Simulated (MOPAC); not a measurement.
# C7H9N (3,4-Dimethylpyridine) at AM1

Aim: the adiabatic ionisation energy of C7H9N (3,4-Dimethylpyridine) at AM1, from 2 runs. 

The calculation is run with MOPAC 23.2.5.

3 further runs of the same task are left out: 3 set aside as unsound or not needed.

**Experimental background.**

From CRC Handbook of Chemistry and Physics, for the gas at 298.15 K: heat of formation 16.4 kcal/mol.

The results are compared with them further down.

## Step 1: The system as given

The species is C7H9N (17 atoms), meant as a singlet with charge 0. As SMILES, `Cc1ccncc1C`. All atoms were displaced at random from a relaxed shape. The run starts from this shape.

Some bond lengths: C1–C2 1.533 Å, C2–C3 1.361 Å, C3–C4 1.415 Å, C4–N5 1.324 Å, N5–C6 1.306 Å, C2–C7 1.364 Å, C6–C7 1.400 Å, C7–C8 1.498 Å, C1–H9 1.085 Å, C1–H10 1.108 Å, C1–H11 1.065 Å, C3–H12 1.075 Å, C4–H13 1.103 Å, C6–H14 1.107 Å, C8–H15 1.053 Å, C8–H16 1.091 Å. Some angles: C1–C2–C3 119.4°, C1–C2–C7 119.3°, C3–C2–C7 121.3°, C2–C3–C4 116.8°, C3–C4–N5 122.7°, C4–N5–C6 118.3°, N5–C6–C7 123.7°, C2–C7–C6 117.1°, C2–C7–C8 124.0°, C6–C7–C8 118.8°.

## Step 2: A geometry optimisation at AM1

File c7h9n.mop:

```
AM1 DISP CYCLES=300 PRECISE GNORM=0.05 GRADIENTS THREADS=1 AUX(PRECISION=6)


C      0.774472 +1    -1.785116 +1     0.148367 +1
C      0.542058 +1    -0.293943 +1    -0.118342 +1
C      1.539235 +1     0.449395 +1    -0.670501 +1
C      1.250433 +1     1.809231 +1    -0.936419 +1
N      0.097557 +1     2.373055 +1    -0.611299 +1
C     -0.835300 +1     1.619506 +1    -0.094382 +1
C     -0.667427 +1     0.258366 +1     0.184897 +1
C     -1.804613 +1    -0.498549 +1     0.799443 +1
H      0.736085 +1    -1.967250 +1     1.217501 +1
H      1.786539 +1    -2.060274 +1    -0.207889 +1
H      0.054922 +1    -2.384635 +1    -0.358307 +1
H      2.507910 +1     0.077335 +1    -0.950612 +1
H      2.006877 +1     2.478600 +1    -1.379433 +1
H     -1.776960 +1     2.151276 +1     0.142200 +1
H     -2.634247 +1     0.110074 +1     1.023767 +1
H     -2.102197 +1    -1.314382 +1     0.139381 +1
H     -1.470977 +1    -0.987173 +1     1.738427 +1
```

Run with:

```sh
$ mopac c7h9n.mop
```

c7h9n.out:

```text
MOPAC v23.2.5
AM1 CALCULATION RESULTS
[...]
 *  GNORM      - EXIT WHEN GRADIENT NORM DROPS BELOW 0.050
[...]
           Empirical Formula: C7 H9 N  =    17 atoms
      MOLECULAR POINT GROUP   :   Cs
[...]
 CYCLE:     1 TIME:   0.008 TIME LEFT:  2.00D  GRAD.:   217.019 HEAT:  27.58722
[...]
 CYCLE:    44 TIME:   0.008 TIME LEFT:  2.00D  GRAD.:     0.036 HEAT:  16.65207
[...]
     SCF FIELD WAS ACHIEVED
[...]
                              SUM =         16.65207 KCAL/MOL = FINAL HEAT OF FORMATION
          TOTAL ENERGY            =      -1227.07184 EV
          ELECTRONIC ENERGY       =      -5536.28233 EV
          CORE-CORE REPULSION     =       4309.21049 EV
          COSMO AREA              =        150.59 SQUARE ANGSTROMS
          COSMO VOLUME            =        146.40 CUBIC ANGSTROMS
          GRADIENT NORM           =          0.03555          =       0.00862 PER ATOM
          IONIZATION POTENTIAL    =          9.583282 EV
          HOMO LUMO ENERGIES (EV) =         -9.583  0.187
          NO. OF FILLED LEVELS    =         21
          MOLECULAR WEIGHT        =        107.1548         POINT GROUP:  Cs
[...]
                             CARTESIAN COORDINATES
   1    C        0.784268375    -1.769908747     0.152046928
   2    C        0.545605492    -0.334973782    -0.118112133
   3    C        1.542722364     0.462839845    -0.692160904
   4    C        1.274232238     1.821108039    -0.929585220
   5    N        0.098433446     2.408285214    -0.633202286
   6    C       -0.853561193     1.634050460    -0.082165298
   7    C       -0.689338279     0.260623911     0.197781989
   8    C       -1.787155339    -0.520962830     0.802311180
   9    H        0.711480744    -1.971496068     1.250977915
  10    H        1.795158875    -2.088851555    -0.201161571
  11    H        0.012383248    -2.394009237    -0.365567027
  12    H        2.520463119     0.037469390    -0.954178642
  13    H        2.038794166     2.477958977    -1.381133210
[...]
              NET ATOMIC CHARGES AND DIPOLE CONTRIBUTIONS
  ATOM NO.   TYPE          CHARGE      No. of ELECS.   s-Pop       p-Pop
    1          C          -0.184260        4.1843     1.21436     2.96990
    2          C          -0.034266        4.0343     1.20040     2.83387
    3          C          -0.178889        4.1789     1.22696     2.95193
    4          C          -0.075202        4.0752     1.24368     2.83153
    5          N          -0.139799        5.1398     1.71585     3.42395
    6          C          -0.069587        4.0696     1.24490     2.82469
    7          C          -0.122080        4.1221     1.20656     2.91553
    8          C          -0.173229        4.1732     1.21200     2.96123
    9          H           0.090267        0.9097     0.90973
   10          H           0.085231        0.9148     0.91477
   11          H           0.089747        0.9103     0.91025
   12          H           0.141531        0.8585     0.85847
[...]
 DIPOLE           X         Y         Z       TOTAL
 POINT-CHG.    -0.070    -1.456     0.390     1.509
 HYBRID         0.201    -0.958     0.163     0.992
 SUM            0.131    -2.414     0.553     2.480
[...]
 * JOB ENDED NORMALLY *
[...]
```

Wall time 0.36 s (1 thread of Arm Neoverse N1, shared host).

Step by step:

| step | energy from the first frame kept (eV) | largest force (eV/Å) |
| --- | --- | --- |
| 0 | 0.0000 | 4.8543 |
| 2 | -0.3771 | 2.1877 |
| 4 | -0.4521 | 0.7871 |
| 6 | -0.4697 | 0.2633 |
| 8 | -0.4725 | 0.1477 |
| 10 | -0.4730 | 0.1571 |
| 12 | -0.4733 | 0.1222 |
| 14 | -0.4735 | 0.1020 |
| 16 | -0.4734 | 0.1075 |
| 18 | -0.4738 | 0.0697 |
| 20 | -0.4739 | 0.0341 |
| 22 | -0.4740 | 0.0259 |
| 24 | -0.4741 | 0.0207 |
| 26 | -0.4741 | 0.0208 |
| 28 | -0.4742 | 0.0101 |
| 30 | -0.4742 | 0.0046 |
| 32 | -0.4742 | 0.0035 |
| 34 | -0.4742 | 0.0024 |
| 36 | -0.4742 | 0.0018 |
| 38 | -0.4742 | 0.0017 |
| 40 | -0.4742 | 0.0012 |
| 42 | -0.4742 | 0.0015 |
| 43 | -0.4742 | 0.0006 |

After the run. Some bond lengths: C1–C2 1.480 Å, C2–C3 1.400 Å, C3–C4 1.405 Å, C4–N5 1.347 Å, N5–C6 1.345 Å, C2–C7 1.407 Å, C6–C7 1.411 Å, C7–C8 1.477 Å, C1–H9 1.120 Å, C1–H10 1.117 Å, C1–H11 1.119 Å, C3–H12 1.098 Å, C4–H13 1.104 Å, C6–H14 1.105 Å, C8–H15 1.118 Å, C8–H16 1.120 Å. Some angles: C1–C2–C3 120.8°, C1–C2–C7 120.7°, C3–C2–C7 118.4°, C2–C3–C4 119.0°, C3–C4–N5 123.4°, C4–N5–C6 117.2°, N5–C6–C7 124.0°, C2–C7–C6 118.0°, C2–C7–C8 121.4°, C6–C7–C8 120.6°.

## Step 3: The doublet cation: a structure relaxation at AM1

File mol.mop:

```
AM1 DISP DOUBLET GNORM=0.05 CHARGE=1 CYCLES=300 THREADS=1 AUX(PRECISION=6)
optimise of C7H9N

C 0.784268 1 -1.769909 1 0.152047 1
C 0.545605 1 -0.334974 1 -0.118112 1
C 1.542722 1 0.462840 1 -0.692161 1
C 1.274232 1 1.821108 1 -0.929585 1
N 0.098433 1 2.408285 1 -0.633202 1
C -0.853561 1 1.634050 1 -0.082165 1
C -0.689338 1 0.260624 1 0.197782 1
C -1.787155 1 -0.520963 1 0.802311 1
H 0.711481 1 -1.971496 1 1.250978 1
H 1.795159 1 -2.088852 1 -0.201162 1
H 0.012383 1 -2.394009 1 -0.365567 1
H 2.520463 1 0.037469 1 -0.954179 1
H 2.038794 1 2.477959 1 -1.381133 1
H -1.807638 1 2.140938 1 0.150845 1
H -2.671671 1 0.124825 1 1.024996 1
H -2.110285 1 -1.336639 1 0.106527 1
H -1.445847 1 -0.996855 1 1.756512 1
```

Run with:

```sh
$ mopac mol.mop
```

mol.out, cut to the lines that bear on the results:

```text
MOPAC v23.2.5
AM1 CALCULATION RESULTS
[...]
 *  GNORM      - EXIT WHEN GRADIENT NORM DROPS BELOW 0.050
[...]
           Empirical Formula: C7 H9 N  =    17 atoms
      MOLECULAR POINT GROUP   :   Cs
[...]
 CYCLE:     1 TIME:   0.016 TIME LEFT:  2.00D  GRAD.:   137.193 HEAT:  227.1869
[...]
 CYCLE:   157 TIME:   0.008 TIME LEFT:  2.00D  GRAD.:     0.047 HEAT:  223.1027
[...]
     SCF FIELD WAS ACHIEVED
[...]
                              SUM =        223.10271 KCAL/MOL = FINAL HEAT OF FORMATION
          TOTAL ENERGY            =      -1218.11929 EV
          ELECTRONIC ENERGY       =      -5504.27586 EV
          CORE-CORE REPULSION     =       4286.15657 EV
          COSMO AREA              =        151.41 SQUARE ANGSTROMS
          COSMO VOLUME            =        147.19 CUBIC ANGSTROMS
          GRADIENT NORM           =          0.04676          =       0.01134 PER ATOM
          IONIZATION POTENTIAL    =         15.425372 EV
          ALPHA SOMO LUMO (EV)    =        -15.425 -6.342
          BETA  SOMO LUMO (EV)    =        -15.563 -8.298
          NO. OF ALPHA ELECTRONS  =         21
          NO. OF BETA  ELECTRONS  =         20
          MOLECULAR WEIGHT        =        107.1548         POINT GROUP:  C1
[...]
                             CARTESIAN COORDINATES
[...]
              NET ATOMIC CHARGES AND DIPOLE CONTRIBUTIONS
  ATOM NO.   TYPE          CHARGE      No. of ELECS.   s-Pop       p-Pop
    1          C          -0.223106        4.2231     1.22030     3.00280
    2          C          -0.003010        4.0030     1.21719     2.78582
    3          C          -0.137714        4.1377     1.24598     2.89173
    4          C           0.106404        3.8936     1.28233     2.61127
    5          N          -0.119562        5.1196     1.72087     3.39869
    6          C           0.040371        3.9596     1.28137     2.67825
    7          C           0.060519        3.9395     1.25229     2.68719
    8          C          -0.247040        4.2470     1.22217     3.02487
    9          H           0.136690        0.8633     0.86331
   10          H           0.132226        0.8678     0.86777
   11          H           0.127027        0.8730     0.87297
   12          H           0.203748        0.7963     0.79625
[...]
                    (S**2)  =    0.804422
[...]
 * JOB ENDED NORMALLY *
[...]
```

It took 1.6 s on 1 thread of Arm Neoverse N1, shared host.

The path in brief:

| step | energy from the first frame kept (eV) | largest force (eV/Å) |
| --- | --- | --- |
| 0 | 0.0000 | 3.3379 |
| 7 | -0.1734 | 0.1809 |
| 14 | -0.1749 | 0.0404 |
| 21 | -0.1750 | 0.0067 |
| 28 | -0.1751 | 0.0068 |
| 35 | -0.1751 | 0.0024 |
| 42 | -0.1751 | 0.0114 |
| 49 | -0.1750 | 0.0286 |
| 56 | -0.1751 | 0.0087 |
| 63 | -0.1752 | 0.0034 |
| 70 | -0.1752 | 0.0046 |
| 77 | -0.1754 | 0.0020 |
| 84 | -0.1754 | 0.0018 |
| 91 | -0.1761 | 0.0085 |
| 98 | -0.1767 | 0.0039 |
| 105 | -0.1767 | 0.0042 |
| 112 | -0.1770 | 0.0082 |
| 119 | -0.1771 | 0.0031 |
| 126 | -0.1771 | 0.0017 |
| 133 | -0.1771 | 0.0035 |
| 140 | -0.1771 | 0.0021 |
| 147 | -0.1771 | 0.0015 |
| 154 | -0.1771 | 0.0012 |
| 156 | -0.1771 | 0.0009 |

After the run. Some bond lengths: C1–C2 1.476 Å, C2–C3 1.384 Å, C3–C4 1.432 Å, C4–N5 1.363 Å, N5–C6 1.323 Å, C2–C7 1.438 Å, C6–C7 1.469 Å, C7–C8 1.452 Å, C1–H9 1.123 Å, C1–H10 1.120 Å, C1–H11 1.121 Å, C3–H12 1.105 Å, C4–H13 1.113 Å, C6–H14 1.113 Å, C8–H15 1.121 Å, C8–H16 1.132 Å. Some angles: C1–C2–C3 121.7°, C1–C2–C7 120.1°, C3–C2–C7 118.2°, C2–C3–C4 119.8°, C3–C4–N5 123.1°, C4–N5–C6 118.1°, N5–C6–C7 123.5°, C2–C7–C6 117.3°, C2–C7–C8 122.9°, C6–C7–C8 119.7°.

## Step 4: Outcome

Level: AM1.

| quantity | value |
| --- | --- |
| run 1, AM1: total energy at the end | -45.09406 Eh |
| run 1, AM1: dipole moment | 2.48 D |
| run 1, AM1: HOMO energy | -9.58 eV |
| run 1, AM1: LUMO energy | 0.19 eV |
| run 1, AM1: HOMO–LUMO gap | 9.77 eV |
| run 1, AM1: heat of formation | 16.7 kcal/mol |
| doublet cation: total energy at the end | -44.76506 Eh |
| doublet cation: HOMO energy (over α and β) | -15.43 eV |
| doublet cation: LUMO energy (over α and β) | -8.30 eV |
| doublet cation: heat of formation | 223.1 kcal/mol |
| doublet cation: ⟨S²⟩ | 0.804 |
| adiabatic ionisation energy (to the doublet cation, no zero-point term) | 8.953 eV |

The adiabatic ionisation energy (to the doublet cation, no zero-point term) is 8.95 eV (864 kJ/mol). The optimisation (run 1, AM1) took 43 steps and changed the energy by -0.474 eV. The measured heat of formation at 298 K is 16.4 kcal/mol (CRC Handbook of Chemistry and Physics); the method is off by +0.2 kcal/mol. The optimisation (doublet cation) took 156 steps and changed the energy by -0.177 eV.
